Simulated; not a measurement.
# Y2C: other elements on the same sites, part 3 of 3

Aim: put other elements on the sites of Y2C (C → Ge), relax each crystal within the symmetry of the start, and see how size, gap and stability follow.

DFT r2SCAN, scalar-relativistic, plane waves, PAW. Earlier steps stand in the parts before.

## Step 7: Full relaxation (Y2Ge)

input.yaml reads:

```yaml
crystal:
  lattice:
    - [2.0705368108, 1.1954249851, 6.1889954962]
    - [-2.0705368108, 1.1954249851, 6.1889954962]
    - [0.0, -2.3908499702, 6.1889954962]
  atoms:
    - { symbol: "Y", position: [0.7509769523, 0.7509769523, 0.7509769523] }
    - { symbol: "Y", position: [0.2490230477, 0.2490230477, 0.2490230477] }
    - { symbol: Ge, position: [0.0, 0.0, 0.0] }
basis:
  ecutwfc: 500
kpoints:
  mp_grid: { grid: [12, 12, 12] }
hamiltonian:
  xc: r2scan
scf:
  occupations: { method: gaussian, width: 0.1 }
output:
  forces: true
  stress: true
  eigenvalues: true
relax:
  adjacent_minimum: "off"
  f_tol: 0.01
  max_steps: 60
  cell: { stress_tol: 0.1 }
```

The program printed:

```text
Warning: RAYON_NUM_THREADS=1 ignored (pool sized by the plan → 1); use --threads N
basis.fft_grid_basis auto: the FFT boxes are laid along the combinations [[1, 0, -1], [0, 1, -1], [0, 0, 1]] of the cell's own vectors, 4.141, 4.141 and 6.635 Å long. The dense box has 32×32×50 points. Along the cell's own vectors, as sized, it would have 50×50×50, 2.44 times as many. Of the 12 symmetry operations that the crystal satisfies within crystal.symmetry.tolerance (time reversal apart; of a slab, those that keep its plane) the dense box along the cell's own vectors carries 12, and the one as laid loses 8 of those. basis.fft_grid_basis: typed keeps the cell's own vectors: state it where this run's energies or levels are differenced outside the engine with another run's, or held beside a run that keeps those vectors.
Engine: dft, x86_64-unknown-linux-gnu
Pseudopotentials: kind: paw
Pseudopotential: Y, paw, valence charge 11, recommended cutoff 500 eV (meta_gga), Y.paw
Pseudopotential: Ge, paw, valence charge 14, recommended cutoff 500 eV (meta_gga), Ge.paw
Functional definition: r2SCAN
  parameter k0 = 0.174
  parameter k1 = 0.065
  parameter a1 = 4.9479
  exchange = r2scan_x(k0 = k0, k1 = k1, a1 = a1)
  correlation = r2scan_c
Crystal: 3 atoms, lattice volume = 91.913 Å³
Basis set: ecut = 500 eV, 2333 PW (Γ), FFT grids on a1−a3, a2−a3, a3, exchange–correlation on 128×128×200 points (64 copies of the dense FFT grid, shifted against one another)
Bands: 22, of which v1, the nominal top of the filled ones, is band 18 counted from 1 (17 counted from 0)
Symmetry: 12 space group operations
Space group: R-3m (ITA 166), of the structure as read, at distance tolerance 4.5e-5 Å
k-points: 189 of 1728
Non-local potential: Y, projectors of the file, l = 0: 3, l = 1: 2, l = 2: 2, l = 3: 1
Non-local potential: Ge, projectors of the file, l = 0: 2, l = 1: 2, l = 2: 3, l = 3: 1
PAW form: soft (Blöchl's): semilocal exchange-correlation on the pseudo side does not see the compensation charge
PAW frozen core: Y, regenerated for the run's functional (the file was generated under x = pbe(κ = 0.804, μ = 0.2195149727645171), c = pbe(β = 0.06672455060314922))
PAW frozen core: Ge, regenerated for the run's functional (the file was generated under x = pbe(κ = 0.804, μ = 0.2195149727645171), c = pbe(β = 0.06672455060314922))
PAW one-centre angular grid: Y, 590 points (default); XC on 160 Gauss nodes
PAW one-centre angular grid: Ge, 590 points (default); XC on 160 Gauss nodes
Initial density: superposition of atomic densities (neutral atoms: chi_scale 0, normalization atom), corrected by the library's trained network
Initial wavefunctions: pseudopotential atomic-orbital guess
Functional: x = r2scan, c = r2scan; τ floored in thin density (d = 2e-4 eV/Å³)
SCF iter   1: F=—  HF=-12024.045071 eV  |F-HF|=—  |Δ(HF+E_count)|=         —  Δρ=8.03e-3  dr2=1.25e-1  dr2_τ=1.39e-2  ethr=1.77e-3  ⟨swp⟩=5.2  Hψ=17024  notcnv=0
preconditioner: auto → Kerker (q_TF=auto, 2.334 Å⁻¹)  [metal: Δε(μ)=0.003 eV  Ē_g=4.680 eV  σ=0.100 eV  W_gap=0.02  n_scr=22 (ndim 8)  ℏωp=12.2 eV  f_vac=0.000  D(μ)=2.03/eV (n_scr^D=14)]
SCF iter   2: F=—  HF=-12024.070676 eV  |F-HF|=—  |Δ(HF+E_count)|=   2.56e-2  Δρ=4.82e-3  dr2=4.46e-2  dr2_τ=5.62e-4  ethr=3.46e-4  ⟨swp⟩=2.5  Hψ=9136  notcnv=0  defer=1
SCF iter   3: F=—  HF=-12024.064759 eV  |F-HF|=—  |Δ(HF+E_count)|=   5.92e-3  Δρ=1.98e-3  dr2=5.48e-3  dr2_τ=1.51e-4  ethr=1.24e-4  ⟨swp⟩=3.0  Hψ=7257  notcnv=0  defer=1
SCF iter   4: F=—  HF=-12024.063645 eV  |F-HF|=—  |Δ(HF+E_count)|=   1.11e-3  Δρ=7.10e-4  dr2=9.52e-4  dr2_τ=1.57e-5  ethr=1.52e-5  ⟨swp⟩=2.0  Hψ=7192  notcnv=0  defer=1
SCF iter   5: F=—  HF=-12024.063623 eV  |F-HF|=—  |Δ(HF+E_count)|=   2.13e-5  Δρ=2.51e-4  dr2=1.31e-4  dr2_τ=1.84e-6  ethr=2.65e-6  ⟨swp⟩=2.0  Hψ=5101  notcnv=0  defer=1
SCF iter   6: F=—  HF=-12024.063634 eV  |F-HF|=—  |Δ(HF+E_count)|=   1.07e-5  Δρ=5.41e-5  dr2=8.86e-6  dr2_τ=1.91e-7  ethr=3.64e-7  ⟨swp⟩=2.0  Hψ=5202  notcnv=0  defer=1
SCF iter   7: F=—  HF=-12024.063634 eV  |F-HF|=—  |Δ(HF+E_count)|=   1.53e-7  Δρ=1.70e-5  dr2=9.27e-7  dr2_τ=1.68e-8  ethr=2.46e-8  ⟨swp⟩=2.0  Hψ=5042  notcnv=0  defer=1
SCF iter   8: F=-12024.063634 eV  HF=-12024.063634 eV  |F-HF|=9.78e-9  |Δ(HF+E_count)|=   8.94e-8  Δρ=5.12e-6  dr2=4.32e-8  dr2_τ=4.80e-10  ethr=2.78e-10  ⟨swp⟩=3.3  Hψ=17034  notcnv=0
the search or the solves at the SCF's close seem to have found levels that the self-consistency loop had missed (the run counts 2). By its estimate they hold under 1e-12 electrons; where the run keeps them, the occupations were computed again with them
SCF 1 converged in 8 iterations: F = -12024.063634 eV  dr2 = 4.32e-8
relax step   1: F+E_penalty+E_count = -12024.06363422 eV  Δ(F+E_penalty+E_count) = +0.000e0 eV  max|allowed force component| = 2.736e-2 eV/Å  Δτ_max = 0.0000 Å  P = +0.026 GPa  Ω = 91.913 Å³  (8 SCF iters, dr2 threshold 1.00e-7 eV, accepted)
Crystal: 3 atoms, lattice volume = 91.243 Å³
Basis set: ecut = 500 eV, 2297 PW (Γ), FFT grids on a1−a3, a2−a3, a3, exchange–correlation on 128×128×200 points (64 copies of the dense FFT grid, shifted against one another)
Initial density: handed on by an earlier stage of this run
Initial wavefunctions: those handed on with the density
iter 1 solved again at ethr=6.04e-6 eV; its pass at ethr=3.10e-3 eV (dr2=2.17e-3 eV) is discarded
SCF iter   1: F=—  HF=-12024.038533 eV  |F-HF|=—  |Δ(HF+E_count)|=         —  Δρ=1.19e-3  dr2=2.23e-3  dr2_τ=3.84e-2  ethr=6.04e-6  ⟨swp⟩=2.0  Hψ=24839  notcnv=0
preconditioner: auto → Kerker (q_TF=auto, 2.337 Å⁻¹)  [metal: Δε(μ)=0.004 eV  Ē_g=4.510 eV  σ=0.100 eV  W_gap=0.02  n_scr=22 (ndim 8)  ℏωp=12.3 eV  f_vac=0.000  D(μ)=2.07/eV (n_scr^D=14)]
SCF iter   2: F=—  HF=-12024.062366 eV  |F-HF|=—  |Δ(HF+E_count)|=   2.38e-2  Δρ=7.91e-4  dr2=1.11e-3  dr2_τ=1.87e-5  ethr=6.04e-6  ⟨swp⟩=2.0  Hψ=8091  notcnv=0
SCF iter   3: F=—  HF=-12024.062104 eV  |F-HF|=—  |Δ(HF+E_count)|=   2.62e-4  Δρ=2.94e-4  dr2=4.32e-5  dr2_τ=1.96e-5  ethr=3.08e-6  ⟨swp⟩=2.7  Hψ=6957  notcnv=0
SCF iter   4: F=—  HF=-12024.062162 eV  |F-HF|=—  |Δ(HF+E_count)|=   5.77e-5  Δρ=1.31e-4  dr2=1.53e-5  dr2_τ=1.61e-6  ethr=1.20e-7  ⟨swp⟩=2.0  Hψ=7152  notcnv=0
SCF iter   5: F=—  HF=-12024.062168 eV  |F-HF|=—  |Δ(HF+E_count)|=   6.78e-6  Δρ=4.03e-5  dr2=5.11e-6  dr2_τ=1.12e-7  ethr=4.24e-8  ⟨swp⟩=2.0  Hψ=7196  notcnv=0
SCF iter   6: F=—  HF=-12024.062167 eV  |F-HF|=—  |Δ(HF+E_count)|=   1.70e-6  Δρ=2.65e-5  dr2=6.39e-7  dr2_τ=6.71e-8  ethr=1.42e-8  ⟨swp⟩=2.0  Hψ=7199  notcnv=0
SCF iter   7: F=—  HF=-12024.062167 eV  |F-HF|=—  |Δ(HF+E_count)|=   2.81e-7  Δρ=9.14e-6  dr2=6.04e-8  dr2_τ=1.13e-8  ethr=1.78e-9  ⟨swp⟩=2.0  Hψ=7132  notcnv=0
SCF iter   8: F=-12024.062167 eV  HF=-12024.062167 eV  |F-HF|=5.52e-9  |Δ(HF+E_count)|=   6.02e-8  Δρ=2.61e-6  dr2=3.63e-9  dr2_τ=9.68e-10  ethr=1.30e-10  ⟨swp⟩=4.3  Hψ=13189  notcnv=0
SCF 2 converged in 8 iterations: F = -12024.062167 eV  dr2 = 3.63e-9
relax step   2: F+E_penalty+E_count = -12024.06216694 eV  Δ(F+E_penalty+E_count) = +1.467e-3 eV  max|allowed force component| = 1.209e-1 eV/Å  Δτ_max = 0.0205 Å  P = -0.004 GPa  Ω = 91.243 Å³  energy of the carried Pulay correction = +1.297e-4 eV  (8 SCF iters, dr2 threshold 4.68e-8 eV, rejected (line search))
Crystal: 3 atoms, lattice volume = 91.756 Å³
iter 1 solved again at ethr=4.29e-6 eV; its pass at ethr=3.10e-3 eV (dr2=1.54e-3 eV) is discarded
SCF iter   1: F=—  HF=-12024.048870 eV  |F-HF|=—  |Δ(HF+E_count)|=         —  Δρ=9.76e-4  dr2=1.52e-3  dr2_τ=2.32e-2  ethr=4.29e-6  ⟨swp⟩=2.4  Hψ=24704  notcnv=0
preconditioner: auto → Kerker (q_TF=auto, 2.334 Å⁻¹)  [metal: Δε(μ)=0.003 eV  Ē_g=4.549 eV  σ=0.100 eV  W_gap=0.01  n_scr=22 (ndim 8)  ℏωp=12.3 eV  f_vac=0.000  D(μ)=2.10/eV (n_scr^D=14)]
SCF iter   2: F=—  HF=-12024.063956 eV  |F-HF|=—  |Δ(HF+E_count)|=   1.51e-2  Δρ=5.87e-4  dr2=6.48e-4  dr2_τ=1.07e-5  ethr=4.24e-6  ⟨swp⟩=2.0  Hψ=7642  notcnv=0
SCF iter   3: F=—  HF=-12024.063819 eV  |F-HF|=—  |Δ(HF+E_count)|=   1.37e-4  Δρ=1.64e-4  dr2=2.62e-5  dr2_τ=9.73e-6  ethr=1.80e-6  ⟨swp⟩=2.0  Hψ=5184  notcnv=0
SCF iter   4: F=—  HF=-12024.063840 eV  |F-HF|=—  |Δ(HF+E_count)|=   2.06e-5  Δρ=8.82e-5  dr2=9.10e-6  dr2_τ=8.56e-7  ethr=7.28e-8  ⟨swp⟩=2.0  Hψ=7195  notcnv=0
SCF iter   5: F=—  HF=-12024.063842 eV  |F-HF|=—  |Δ(HF+E_count)|=   2.45e-6  Δρ=3.03e-5  dr2=2.25e-6  dr2_τ=5.94e-8  ethr=2.53e-8  ⟨swp⟩=2.0  Hψ=7200  notcnv=0
SCF iter   6: F=—  HF=-12024.063841 eV  |F-HF|=—  |Δ(HF+E_count)|=   8.42e-7  Δρ=1.71e-5  dr2=2.57e-7  dr2_τ=2.96e-8  ethr=6.25e-9  ⟨swp⟩=2.0  Hψ=7200  notcnv=0
SCF iter   7: F=—  HF=-12024.063841 eV  |F-HF|=—  |Δ(HF+E_count)|=   1.17e-7  Δρ=5.59e-6  dr2=2.54e-8  dr2_τ=3.54e-9  ethr=7.14e-10  ⟨swp⟩=2.0  Hψ=7189  notcnv=0
SCF iter   8: F=—  HF=-12024.063841 eV  |F-HF|=—  |Δ(HF+E_count)|=   2.22e-8  Δρ=1.74e-6  dr2=1.78e-9  dr2_τ=4.48e-10  ethr=7.06e-11  ⟨swp⟩=2.4  Hψ=7310  notcnv=0
SCF iter   9: F=—  HF=-12024.063841 eV  |F-HF|=—  |Δ(HF+E_count)|=   3.00e-9  Δρ=5.15e-7  dr2=2.00e-10  dr2_τ=3.94e-11  ethr=4.95e-12  ⟨swp⟩=2.2  Hψ=7445  notcnv=0
SCF iter  10: F=-12024.063841 eV  HF=-12024.063841 eV  |F-HF|=1.82e-12  |Δ(HF+E_count)|=  2.13e-10  Δρ=6.83e-8  dr2=7.58e-12  dr2_τ=6.00e-14  ethr=1.00e-12  ⟨swp⟩=4.4  Hψ=13793  notcnv=0
SCF 3 converged in 10 iterations: F = -12024.063841 eV  dr2 = 7.58e-12
relax step   3: F+E_penalty+E_count = -12024.06384150 eV  Δ(F+E_penalty+E_count) = -2.073e-4 eV  max|allowed force component| = 2.751e-3 eV/Å  Δτ_max = 0.0046 Å  P = +0.020 GPa  Ω = 91.756 Å³  energy of the carried Pulay correction = +3.019e-5 eV  (10 SCF iters, accepted)
Crystal: 3 atoms, lattice volume = 91.728 Å³
iter 1 solved again at ethr=9.38e-9 eV; its pass at ethr=3.10e-3 eV (dr2=3.38e-6 eV) is discarded
SCF iter   1: F=—  HF=-12024.063822 eV  |F-HF|=—  |Δ(HF+E_count)|=         —  Δρ=6.37e-5  dr2=3.93e-6  dr2_τ=6.31e-5  ethr=9.38e-9  ⟨swp⟩=3.2  Hψ=27406  notcnv=0
preconditioner: auto → Kerker (q_TF=auto, 2.334 Å⁻¹)  [metal: Δε(μ)=0.006 eV  Ē_g=4.536 eV  σ=0.100 eV  W_gap=0.03  n_scr=22 (ndim 8)  ℏωp=12.3 eV  f_vac=0.000  D(μ)=2.10/eV (n_scr^D=14)]
SCF iter   2: F=—  HF=-12024.063881 eV  |F-HF|=—  |Δ(HF+E_count)|=   5.91e-5  Δρ=3.92e-5  dr2=1.62e-6  dr2_τ=4.46e-8  ethr=9.38e-9  ⟨swp⟩=2.0  Hψ=7614  notcnv=0
SCF iter   3: F=—  HF=-12024.063881 eV  |F-HF|=—  |Δ(HF+E_count)|=   6.18e-8  Δρ=9.71e-6  dr2=1.03e-7  dr2_τ=1.73e-8  ethr=4.50e-9  ⟨swp⟩=2.0  Hψ=5104  notcnv=0
SCF iter   4: F=—  HF=-12024.063881 eV  |F-HF|=—  |Δ(HF+E_count)|=   9.15e-8  Δρ=3.84e-6  dr2=2.09e-8  dr2_τ=8.39e-10  ethr=2.86e-10  ⟨swp⟩=3.0  Hψ=7764  notcnv=0
SCF iter   5: F=—  HF=-12024.063881 eV  |F-HF|=—  |Δ(HF+E_count)|=   1.44e-8  Δρ=1.94e-6  dr2=6.10e-9  dr2_τ=2.29e-10  ethr=5.81e-11  ⟨swp⟩=2.0  Hψ=7201  notcnv=0
SCF iter   6: F=—  HF=-12024.063881 eV  |F-HF|=—  |Δ(HF+E_count)|=  1.67e-10  Δρ=1.19e-6  dr2=1.46e-9  dr2_τ=1.08e-10  ethr=1.69e-11  ⟨swp⟩=2.0  Hψ=7196  notcnv=0
SCF iter   7: F=—  HF=-12024.063881 eV  |F-HF|=—  |Δ(HF+E_count)|=  7.28e-10  Δρ=5.05e-7  dr2=2.78e-10  dr2_τ=2.59e-11  ethr=4.07e-12  ⟨swp⟩=3.0  Hψ=7314  notcnv=0
SCF iter   8: F=-12024.063881 eV  HF=-12024.063881 eV  |F-HF|=3.64e-12  |Δ(HF+E_count)|=  1.42e-10  Δρ=1.55e-7  dr2=3.22e-11  dr2_τ=2.56e-12  ethr=1.00e-12  ⟨swp⟩=4.2  Hψ=12777  notcnv=0
SCF 4 converged in 8 iterations: F = -12024.063881 eV  dr2 = 3.22e-11
relax step   4: F+E_penalty+E_count = -12024.06388126 eV  Δ(F+E_penalty+E_count) = -3.977e-5 eV  max|allowed force component| = 5.380e-3 eV/Å  Δτ_max = 0.0008 Å  P = +0.019 GPa  Ω = 91.728 Å³  energy of the carried Pulay correction = +3.576e-5 eV  (8 SCF iters, accepted)
Initial wavefunctions: pseudopotential atomic-orbital guess (no wavefunctions were taken with the density)
iter 1 solved again at ethr=3.76e-8 eV; its pass at ethr=3.10e-3 eV (dr2=1.35e-5 eV) is discarded
SCF iter   1: F=—  HF=-12024.063848 eV  |F-HF|=—  |Δ(HF+E_count)|=         —  Δρ=4.06e-6  dr2=1.68e-9  dr2_τ=1.22e-8  ethr=3.76e-8  ⟨swp⟩=3.6  Hψ=28963  notcnv=0
eigensolver tolerance schedule: the retry pair's looser diagonalisation over-reported the residual by 8073.64 of it (diagonalisation noise at 0.11 of the residual, at the tolerance the schedule requests for it); recorded, not acted on — ethr = c·dr2/N_el stays at c = 1.0e-1
SCF iter   2: F=—  HF=-12024.063847 eV  |F-HF|=—  |Δ(HF+E_count)|=   2.35e-7  Δρ=2.23e-6  dr2=5.68e-10  dr2_τ=6.76e-10  ethr=4.66e-12  ⟨swp⟩=3.0  Hψ=8447  notcnv=0
SCF iter   3: F=-12024.063848 eV  HF=-12024.063848 eV  |F-HF|=2.36e-11  |Δ(HF+E_count)|=   1.30e-9  Δρ=4.37e-7  dr2=2.20e-11  dr2_τ=2.46e-11  ethr=1.00e-12  ⟨swp⟩=3.8  Hψ=18737  notcnv=0
SCF 5 converged in 3 iterations: F = -12024.063848 eV  dr2 = 2.20e-11
relax step   5: F+E_penalty+E_count = -12024.06384750 eV  Δ(F+E_penalty+E_count) = +3.376e-5 eV  max|allowed force component| = 5.374e-3 eV/Å  Δτ_max = 0.0000 Å  P = +0.019 GPa  Ω = 91.728 Å³  stress off target by 5.13e-2 GPa  SCF on the basis re-selected at this cell (its energy is not comparable with the rows above)  (3 SCF iters)
basis re-selected at this cell: Δ(F+E_penalty+E_count) = +3.376e-5 eV, ΔP = -0.000 GPa vs the last step (what re-selecting the basis moved, of the pressure what is left beyond the Pulay correction that the steps carried, after the strain that the cell walked since its last selection, with what the two solves' SCF thresholds leave and, on support functions, any second-order correction that the steps lacked; it is no measure of the basis error at this ecutwfc). This SCF's stress stands 5.13e-2 GPa from its target on what of the cell is left free (relax.cell.stress_tol is 1.00e-1 GPa) and its largest allowed force component is 5.37e-3 eV/Å (relax.f_tol is 1.00e-2 eV/Å): within both
SCF converged after 3 iterations
Free energy (F): -12024.063848 eV
Harris-Foulkes:  -12024.063848 eV  (|F-HF|=2.36e-11)
Internal energy: -12024.053352 eV  (E = F + TS)
E sigma→0 (E₀):  -12024.058600 eV
Entropy (-TS):   -0.010496 eV (-3.499 meV/atom)
Fermi energy:    8.371763 eV
--- Per-component energies (eV) ---
  E_band       = -423.286055
  E_kinetic    = 719.168236
  E_local      = -4184.917670  (includes V_loc(G=0)·N_el)
  E_nonlocal   = 517.867133
  E_hartree    = 1715.617493
  E_xc         = -405.114547
  E_vxc        = -511.656868  (∫ρ·V_xc dr)
  E_paw        = -7716.195990  (= ΣΔE_a)
  E_vpaw       = -422.981655  (= ΣTr[D̂ρ^β])
  E_aug_tail   = 0.000022  (compensation charges beyond the density's cutoff)
  E_vtau       = 27.999655  (kinetic-family band-sum trace: ∫τ·v_τ [+ j·A + Jᵃ·Aᵃ] dr)
  E_ewald      = -2669.084355
  E_core_change = -1.393673  (= ΣΔE_core)
  E_smearing   = -0.010496  (= −TS)
  E_closure    = 0.000000  (closes the sum)
  Σ components = -12024.063848   (vs F -12024.063848, Δ=0.00e0)
--- Forces (eV/Å), atoms counted from 1 ---
  atom   1  Y     -0.00000000    -0.00000000    -0.00537386
  atom   2  Y      0.00000000     0.00000000     0.00537386
  atom   3  Ge     0.00000000    -0.00000000    -0.00000000
  max |Σ_I F_I| component: 4.63e-18 eV/Å
--- Stress (GPa, compression-positive) ---
        0.051324      -0.000000      -0.000000
        0.000000       0.051324      -0.000000
       -0.000000      -0.000000      -0.045268
  P = ⅓ Tr σ = 0.0191 GPa (0.191 kbar)
--- Band table (eV; the first three rows and the last of 189) ---
  k-point 0: bands = ["-35.9231", "-35.8993", "-15.4932", "-15.4932", "-15.4543", "-15.2777", "-15.2777", "-15.2387", "-15.1520", "-15.1520", "-15.1320", "-15.0000", "-15.0000", "-0.3860", "5.4972", "6.8190", "7.6830", "7.6830", "9.9143", "9.9143", "10.7215", "11.3333"]
  k-point 1: bands = ["-35.9222", "-35.8992", "-15.4927", "-15.4925", "-15.4471", "-15.2813", "-15.2799", "-15.2401", "-15.1596", "-15.1519", "-15.1397", "-15.0019", "-15.0012", "-0.3273", "5.5726", "6.6882", "7.6932", "7.7221", "9.8086", "9.9639", "10.7641", "11.0791"]
  k-point 2: bands = ["-35.9197", "-35.8992", "-15.4924", "-15.4917", "-15.4246", "-15.2937", "-15.2842", "-15.2433", "-15.1811", "-15.1575", "-15.1536", "-15.0065", "-15.0063", "-0.1641", "5.7826", "6.4182", "7.7118", "7.7445", "9.5316", "10.1093", "10.4993", "10.9484"]
  k-point 188: bands = ["-35.9121", "-35.9103", "-15.4846", "-15.4846", "-15.3828", "-15.2776", "-15.2776", "-15.2577", "-15.1894", "-15.1759", "-15.1759", "-14.9849", "-14.9849", "-0.2204", "4.4813", "7.8904", "7.8904", "8.9488", "9.1940", "10.2248", "10.2248", "11.1231"]
--- Relaxed structure (4 steps of the walk, 3 accepted, 1 SCFs on fresh bases) ---
  F+E_penalty+E_count = -12024.06384750 eV   max|allowed force component| = 5.374e-3 eV/Å   (the final SCF, on the basis selected at the relaxed cell)
  cell:  # Å, volume = 91.7276 Å³
    - [2.0711646852791428, 1.1957874885819595, 6.172767840685173]
    - [-2.0711646852791428, 1.1957874885819595, 6.172767840685173]
    - [-1.0621792282530968e-18, -2.391574977163919, 6.172767840685173]
  atoms:
    - { symbol: Y, position: [0.7512652482429718, 0.7512652482429718, 0.7512652482429718] }
    - { symbol: Y, position: [0.2487347517570282, 0.2487347517570282, 0.2487347517570282] }
    - { symbol: Ge, position: [1.5571755788532812e-20, 1.5571755788532854e-20, 1.5571755788532815e-20] }
```

Wall time 2.3 min (1 thread of an x86-64 CPU, shared host); peak memory 0.95 GiB.

Step by step:

```csv
step,energy from step 1 (eV/cell),largest force component (eV/Å),pressure (GPa),volume (Å³)
1,0.0000,0.0274,0.03,91.91
2,0.0015,0.1209,0.00,91.24
3,-0.0002,0.0028,0.02,91.76
4,-0.0002,0.0054,0.02,91.73
5,-0.0002,0.0054,0.02,91.73
```

Step 1 is the start. Step 5 repeats the geometry before it on a plane-wave basis chosen anew for that cell, so its energy need not be comparable with the rows above. The walk judges its steps with a correction for the finite basis (Pulay term) that this column leaves out, so accepted steps can climb here and lower ones be refused.

Lengths and angles in the start's conventional setting:

|  | before | after | change |
| --- | --- | --- | --- |
| a (Å) | 4.141 | 4.142 | 0.0 % |
| b (Å) | 4.141 | 4.142 | 0.0 % |
| c (Å) | 18.567 | 18.518 | -0.3 % |
| volume (Å³/atom) | 30.64 | 30.58 | -0.2 % |
| shortest distance (Å) | 2.858 | 2.859 | 0.0 % |
| space group (0.01 Å) | R-3m | R-3m | same |

The run keeps the 12 symmetry operations of the start, so it could not have lowered the symmetry.

## Step 8: Comparison

```tsv
swap	formula	volume (Å³/atom)	a (Å)	b (Å)	c (Å)	gap (eV)	space group
none	Y2C	23.17	6.479	6.479	6.479	metal	R-3m (166)
C → Ge	Y2Ge	30.58	6.620	6.620	6.620	metal	R-3m (166)
```

Lengths are those of the computed cell.

## Step 9: Results

The summary covers parts 1 to 3.

| quantity | value |
| --- | --- |
| relaxed cell (conventional) | a = 3.618 Å, b = 3.618 Å, c = 18.398 Å, α = 90.00°, β = 90.00°, γ = 120.00° |
| space group (0.01 Å) | R-3m (No. 166) |
| volume | 23.17 Å³/atom |
| C → Ge (Y2Ge) | 30.58 Å³/atom, gap none (metal) |

In words: Relaxation left the volume within 0.5 % of the start. The volume per atom moves by +32.0 % with C → Ge. Both are metals at this level.
